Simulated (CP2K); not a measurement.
The system is K2CuBr2F2.

```
CELL_PARAMETERS angstrom
5.02931 0.00000 0.00000
0.00000 5.02931 0.00000
0.00000 0.00000 6.63486
ATOMIC_POSITIONS crystal
Br 0.50000 0.00000 0.00000
Br 0.00000 0.50000 0.00000
Cu 0.00000 0.00000 0.00000
K 0.50000 0.00000 0.50000
K 0.00000 0.50000 0.50000
F 0.50000 0.50000 0.50000
F 0.00000 0.00000 0.50000
```

The cell comes from a database or a generator and needn't be the stable form of this composition.

Base run:

- Program: CP2K 2026.2
- Functional: PBEsol
- Potentials or basis: POTENTIAL_UZH Br GTH-PBE-q7, Cu GTH-PBE-q11, K GTH-PBE-q9, F GTH-PBE-q7; TZVP-MOLOPT-PBE-GTH basis
- Density cutoff: 10204 eV
- k mesh: 5 × 5 × 4
- Occupations: gaussian, width 0.02 eV
- Spin: no spin polarisation

Its results: band gap on the k mesh none (metal or under the smearing width); pressure -0.9 GPa.

The run is repeated on the same cell with these changes: functional from PBEsol to PBE; occupations from gaussian, width 0.02 eV to gaussian, width 0.1 eV. What comes out?

Band gap on the k mesh none (metal or under the smearing width); pressure 1.1 GPa.

Caveats: the basis of atomic orbitals isn't converged, which shifts pressures, moduli and gaps; an odd number of electrons without spin polarisation forces a metal; a magnetic or distorted state may lie lower; the run has no spin polarisation; semilocal functionals often make such compounds metallic where correlation or magnetic order opens a gap, which also shifts bond lengths; the potentials were made for another functional, which shifts forces and pressure (some runs).

Wall-clock times with 7 atoms in the input: PBE single point, 1.8 min; PBEsol single point, 2.4 min. They ran on one thread of Arm Neoverse V2. Launch command: `OMP_NUM_THREADS=1 cp2k.psmp -i k2cubr2f2_scf.inp -o k2cubr2f2_scf.out`. This isn't a like-for-like benchmark. The hosts were shared with other jobs, which can slow a run.
